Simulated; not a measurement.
**Ti2O (001): surface energy and levels**

The task, for Ti2O: compute energy, relaxation and work function or band edges of the (001) face.

Program: an electronic-structure code. Level of theory: DFT PBE, scalar-relativistic, plane waves, PAW. These are calculated values, not measurements.

4 further runs of the same task are left out: 1 that didn't finish, 3 set aside as unsound or not needed.

### 1 The starting structure

It takes space group P-3m1 (No. 164, trigonal). The conventional cell has a = 2.979 Å, b = 2.979 Å, c = 4.805 Å, α = 90.00°, β = 90.00°, γ = 120.00°. Ti (site symmetry 3m) is surrounded by 3 O at 2.14 Å. O (site symmetry -3m) is surrounded by 6 Ti at 2.14 Å.

Coordinates:

```cif
data_structure
_symmetry_space_group_name_H-M 'P 1'
_symmetry_Int_Tables_number 1
_cell_length_a 2.9790
_cell_length_b 2.9790
_cell_length_c 4.8053
_cell_angle_alpha 90.000
_cell_angle_beta 90.000
_cell_angle_gamma 120.000
_cell_volume 36.93
loop_
_atom_site_label
_atom_site_type_symbol
_atom_site_fract_x
_atom_site_fract_y
_atom_site_fract_z
_atom_site_occupancy
Ti1 Ti 0.66667 0.33333 0.26617 1
Ti2 Ti 0.33333 0.66667 0.73383 1
O1 O 0.00000 0.00000 0.00000 1
```

It is the result of an earlier relaxation at this level (volume 12.31 Å³/atom; gap on the mesh: none (metal)).

Bulk energy on matching settings, from an earlier run: -1856.5677 eV/atom.

### 2 Cutting the (001) slab

Planes are indexed in the bulk's conventional cell (P-3m1 (No. 164)), a = 2.979 Å, b = 2.979 Å, c = 4.805 Å, α = 90.00°, β = 90.00°, γ = 120.00°.

The slab is a (001) slab, 9.6 Å thick as cut, with 15 Å of vacuum; its outer planes are O (top) and O (bottom).

The slab as cut. Layers, bottom to top:

```csv
plane,atoms per cell,height over the lowest (Å)
1,O,0.00
2,Ti,1.28
3,Ti,3.53
4,O,4.81
5,Ti,6.08
6,Ti,8.33
7,O,9.61
```

### 3 The slab as cut, atoms at the bulk's places

A dipole layer in the vacuum cancels the field that periodic copies would set up if the slab's two faces differ.

input.yaml

```yaml
crystal:
  lattice:
    - [2.9789705391, 0.0, 0.0]
    - [-1.4894852695, 2.579864164, 0.0]
    - [0.0, 0.0, 24.6106055405]
  atoms:
    - { symbol: O, position: [0.0, 0.0, 0.3047466665] }
    - { symbol: Ti, position: [0.6666666667, 0.3333333333, 0.3567172805] }
    - { symbol: Ti, position: [0.3333333333, 0.6666666667, 0.448029386] }
    - { symbol: O, position: [0.0, 0.0, 0.5] }
    - { symbol: Ti, position: [0.6666666667, 0.3333333333, 0.551970614] }
    - { symbol: Ti, position: [0.3333333333, 0.6666666667, 0.6432827195] }
    - { symbol: O, position: [0.0, 0.0, 0.6952533335] }
basis:
  ecutwfc: 420
kpoints:
  mp_grid: { grid: [12, 12, 1] }
hamiltonian:
  xc: pbe
scf:
  occupations: { method: gaussian, width: 0.1 }
output:
  forces: true
  stress: true
  eigenvalues: true
efield:
  axis: 3
  dipole_correction: true
  ramp_width: 0.04
```

Started as:

```sh
> dft run input.yaml --threads 1 --pin off --max-ram 2560MiB --backend cpu --events-out ev --progress --plain --runs-dir out
```

The log of the run:

```text
Warning: RAYON_NUM_THREADS=1 ignored (pool sized by the plan → 1); use --threads N
Engine: dft, aarch64-unknown-linux-gnu
Pseudopotentials: kind: paw
Pseudopotential: O, paw, valence charge 6, recommended cutoff 420 eV (normal), O.paw
Pseudopotential: Ti, paw, valence charge 12, recommended cutoff 420 eV (normal), Ti.paw
Functional definition: PBE
  parameter kappa = 0.804
  parameter beta = 0.06672455060314922
  exchange = pbe_x(kappa = kappa, mu = beta*pi^2/3)
  correlation = pbe_c(beta = beta)
Crystal: 7 atoms, lattice volume = 189.141 Å³
Basis set: ecut = 420 eV, 3611 PW (Γ), exchange–correlation on 40×40×360 points (8 copies of the dense FFT grid, shifted against one another)
Bands: 40, of which v1, the nominal top of the filled ones, is band 33 counted from 1 (32 counted from 0)
Symmetry: 6 space group operations
k-points: 19 of 144 (time reversal used)
Non-local potential: O, projectors of the file, l = 0: 2, l = 1: 2, l = 2: 1
Non-local potential: Ti, projectors of the file, l = 0: 3, l = 1: 2, l = 2: 3, l = 3: 1
PAW form: soft (Blöchl's): semilocal exchange-correlation on the pseudo side does not see the compensation charge
PAW one-centre angular grid: O, 110 points (default); XC on 64 Gauss nodes
PAW one-centre angular grid: Ti, 590 points (default); XC on 64 Gauss nodes
Initial density: superposition of atomic densities (neutral atoms: chi_scale 0, normalization atom), corrected by the library's trained network
Initial wavefunctions: pseudopotential atomic-orbital guess
Functional: x = pbe(κ = 0.804, μ = 0.2195149727645171), c = pbe(β = 0.06672455060314922)
SCF iter   1: F=—  HF=-11705.645011 eV  |F-HF|=—  |Δ(HF+E_count)|=         —  Δρ=9.38e-3  dr2=3.41e-1  ethr=1.77e-3  p=0.000 e·Å  D=4.61e-14 V/Å  ΔV_dip=-0.00 eV  dr2_dipole=2.81e-6  V_vac-E_F(+/−)=7.66/7.66 eV  ⟨swp⟩=7.2  Hψ=3449  notcnv=0
efield: sawtooth ramp at fractional position 0.9800 (placed from the atoms, in the widest stretch of the axis that holds none; the zero of the levels goes with the place), width 0.0400; the density the first Hamiltonian is built on has a dipole p = 0.000 e·Å; the dipole correction subtracts the counter field D = 4.61e-14 V/Å, which shifts the + side's vacuum level by -0.00 eV against the − side's; the planar-averaged density in the ramp window peaks in size at 5.3e-5 e/Å³
preconditioner: auto → LDOS  [metal: Δε(μ)=0.076 eV  Ē_g=7.150 eV  σ=0.100 eV  W_gap=0.40  n_scr=16 (ndim 8)  ℏωp=15.7 eV  f_vac=0.518  D(μ)=4.29/eV (n_scr^D=14)  β→1.0]
SCF iter   2: F=—  HF=-11705.624215 eV  |F-HF|=—  |Δ(HF+E_count)|=   2.08e-2  Δρ=6.88e-3  dr2=2.81e-1  ethr=5.16e-4  p=0.000 e·Å  D=7.93e-6 V/Å  ΔV_dip=-0.00 eV  dr2_dipole=2.40e-6  V_vac-E_F(+/−)=8.06/8.06 eV  ⟨swp⟩=2.4  Hψ=1314  notcnv=0  defer=34
SCF iter   3: F=—  HF=-11705.607234 eV  |F-HF|=—  |Δ(HF+E_count)|=   1.70e-2  Δρ=1.43e-3  dr2=9.74e-3  ethr=4.25e-4  p=0.000 e·Å  D=5.92e-6 V/Å  ΔV_dip=-0.00 eV  dr2_dipole=3.84e-7  V_vac-E_F(+/−)=8.03/8.03 eV  ⟨swp⟩=2.1  Hψ=968  notcnv=0  defer=34
SCF iter   4: F=—  HF=-11705.607513 eV  |F-HF|=—  |Δ(HF+E_count)|=   2.79e-4  Δρ=5.05e-4  dr2=5.95e-4  ethr=1.48e-5  p=0.000 e·Å  D=3.39e-7 V/Å  ΔV_dip=-0.00 eV  dr2_dipole=4.36e-8  V_vac-E_F(+/−)=8.06/8.06 eV  ⟨swp⟩=2.9  Hψ=1074  notcnv=0  defer=34
SCF iter   5: F=—  HF=-11705.607521 eV  |F-HF|=—  |Δ(HF+E_count)|=   7.89e-6  Δρ=2.55e-4  dr2=1.13e-4  ethr=9.01e-7  p=0.000 e·Å  D=1.13e-6 V/Å  ΔV_dip=-0.00 eV  dr2_dipole=4.56e-10  V_vac-E_F(+/−)=8.07/8.07 eV  ⟨swp⟩=2.3  Hψ=1060  notcnv=0  defer=34
SCF iter   6: F=—  HF=-11705.607524 eV  |F-HF|=—  |Δ(HF+E_count)|=   3.27e-6  Δρ=8.24e-5  dr2=2.32e-5  ethr=1.71e-7  p=0.000 e·Å  D=3.58e-7 V/Å  ΔV_dip=-0.00 eV  dr2_dipole=2.34e-10  V_vac-E_F(+/−)=8.07/8.07 eV  ⟨swp⟩=2.8  Hψ=1091  notcnv=0  defer=34
SCF iter   7: F=—  HF=-11705.607568 eV  |F-HF|=—  |Δ(HF+E_count)|=   4.44e-5  Δρ=2.56e-5  dr2=8.46e-7  ethr=3.51e-8  p=-0.000 e·Å  D=-1.59e-7 V/Å  ΔV_dip=0.00 eV  dr2_dipole=1.41e-13  V_vac-E_F(+/−)=8.06/8.06 eV  ⟨swp⟩=2.0  Hψ=1017  notcnv=0  defer=32
SCF iter   8: F=-11705.607571 eV  HF=-11705.607570 eV  |F-HF|=2.50e-7  |Δ(HF+E_count)|=   1.82e-6  Δρ=8.17e-6  dr2=6.96e-8  ethr=1.52e-10  p=-0.000 e·Å  D=-7.37e-8 V/Å  ΔV_dip=0.00 eV  dr2_dipole=1.05e-11  V_vac-E_F(+/−)=8.06/8.06 eV  ⟨swp⟩=16.1  Hψ=3889  notcnv=0
SCF 1 converged in 8 iterations: F = -11705.607571 eV  dr2 = 6.96e-8
SCF converged after 8 iterations
Free energy (F): -11705.607571 eV
Harris-Foulkes:  -11705.607570 eV  (|F-HF|=2.50e-7)
Internal energy: -11705.584745 eV  (E = F + TS)
E sigma→0 (E₀):  -11705.596158 eV
Entropy (-TS):   -0.022826 eV (-3.261 meV/atom)
Fermi energy:    1.223087 eV
Dipole field:    D = 0.000004 V/Å  (p = 0.000005 e·Å, saw-weighted, corrected)
Work function:   Φ+ = 8.0632 eV   Φ− = 8.0633 eV
Levels:          The Fermi level and band energies are counted from a zero that moves with the ramp; work functions are not
--- Per-component energies (eV) ---
  E_band       = -1356.262777
  E_kinetic    = 1604.076621
  E_local      = -71530.409698  (includes V_loc(G=0)·N_el)
  E_nonlocal   = 169.628409
  E_hartree    = 34976.125462
  E_xc         = -610.657038
  E_vxc        = -769.479217  (∫ρ·V_xc dr)
  E_paw        = -4659.002668  (= ΣΔE_a)
  E_vpaw       = -782.361659  (= ΣTr[D̂ρ^β])
  E_aug_tail   = 0.007489  (compensation charges beyond the density's cutoff)
  E_efield     = 0.000000  (sawtooth field / dipole correction)
  E_vefield    = 0.000000  (∫n·V_field dr)
  E_ewald      = 28344.646680
  E_smearing   = -0.022826  (= −TS)
  E_closure    = -0.000000  (closes the sum)
  Σ components = -11705.607571   (vs F -11705.607571, Δ=0.00e0)
--- Forces (eV/Å), atoms counted from 1 ---
  atom   1  O     -0.00000000    -0.00000000     4.92749382
  atom   2  Ti     0.00000000     0.00000000    -5.58015021
  atom   3  Ti    -0.00000000     0.00000000     0.70341054
  atom   4  O      0.00000000     0.00000000    -0.00000032
  atom   5  Ti     0.00000000    -0.00000000    -0.70341366
  atom   6  Ti    -0.00000000    -0.00000000     5.58015445
  atom   7  O      0.00000000     0.00000000    -4.92749481
  max |Σ_I F_I| component: 1.87e-7 eV/Å
--- Stress (GPa, compression-positive) ---
       -2.128348       0.000000       0.000000
       -0.000000      -2.128348       0.000000
        0.000000       0.000000      -8.302663
  P = ⅓ Tr σ = -4.1865 GPa (-41.865 kbar)
--- Band table (eV; the first three rows and the last of 19) ---
  k-point 0: bands = ["-55.6541", "-55.6327", "-55.5675", "-55.5509", "-32.1707", "-31.9471", "-31.6904", "-31.6904", "-31.6769", "-31.6769", "-31.6652", "-31.6135", "-31.6135", "-31.6087", "-31.6087", "-31.5646", "-19.5119", "-15.8147", "-15.8145", "-6.2945", "-4.5041", "-4.5041", "-3.0739", "-2.8850", "-1.1852", "-0.6978", "-0.6978", "-0.6933", "-0.6933", "-0.0432", "1.0028", "1.6864", "1.8526", "1.8526", "2.6410", "2.6410", "2.7729", "2.8121", "2.8121", "3.0470"]
  k-point 1: bands = ["-55.6483", "-55.6275", "-55.5643", "-55.5482", "-32.1578", "-31.9422", "-31.7387", "-31.7230", "-31.7006", "-31.6836", "-31.6470", "-31.6399", "-31.6277", "-31.6191", "-31.6127", "-31.5586", "-19.4833", "-15.7832", "-15.7830", "-6.2026", "-4.7226", "-4.5241", "-2.9209", "-2.7741", "-1.1913", "-0.9642", "-0.7337", "-0.6913", "-0.6872", "-0.0077", "1.0931", "1.2996", "1.9631", "2.0044", "2.3626", "2.4664", "2.7607", "2.9844", "3.0196", "3.1082"]
  k-point 2: bands = ["-55.6321", "-55.6131", "-55.5556", "-55.5411", "-32.1242", "-31.9372", "-31.8326", "-31.8046", "-31.7266", "-31.7257", "-31.7098", "-31.7030", "-31.6343", "-31.6245", "-31.6082", "-31.5572", "-19.4068", "-15.6977", "-15.6977", "-5.9672", "-5.2154", "-4.5823", "-2.5593", "-2.4729", "-1.4831", "-1.4418", "-0.6890", "-0.6852", "-0.5435", "-0.0419", "0.8575", "1.1615", "1.6802", "2.0780", "2.2316", "2.4400", "2.6440", "3.0149", "3.0504", "3.1415"]
  k-point 18: bands = ["-55.5333", "-55.5333", "-55.5262", "-55.5262", "-32.1038", "-32.0393", "-32.0393", "-32.0110", "-31.9632", "-31.9632", "-31.9145", "-31.8749", "-31.7196", "-31.7196", "-31.6071", "-31.6071", "-19.0652", "-15.2960", "-15.2960", "-5.9759", "-5.9759", "-5.2482", "-2.2457", "-2.2457", "-1.3908", "-1.3908", "-1.2393", "-1.2265", "0.0789", "0.3177", "0.5446", "0.5446", "0.8086", "0.8086", "2.9054", "2.9054", "3.2567", "3.6753", "3.6753", "3.7378"]
```

It took 15 s on 1 thread of Arm Neoverse V1, shared host; peak memory 0.4 GiB.

From the log: work function 8.06 eV.

(Part 1 of 3 ends here.)
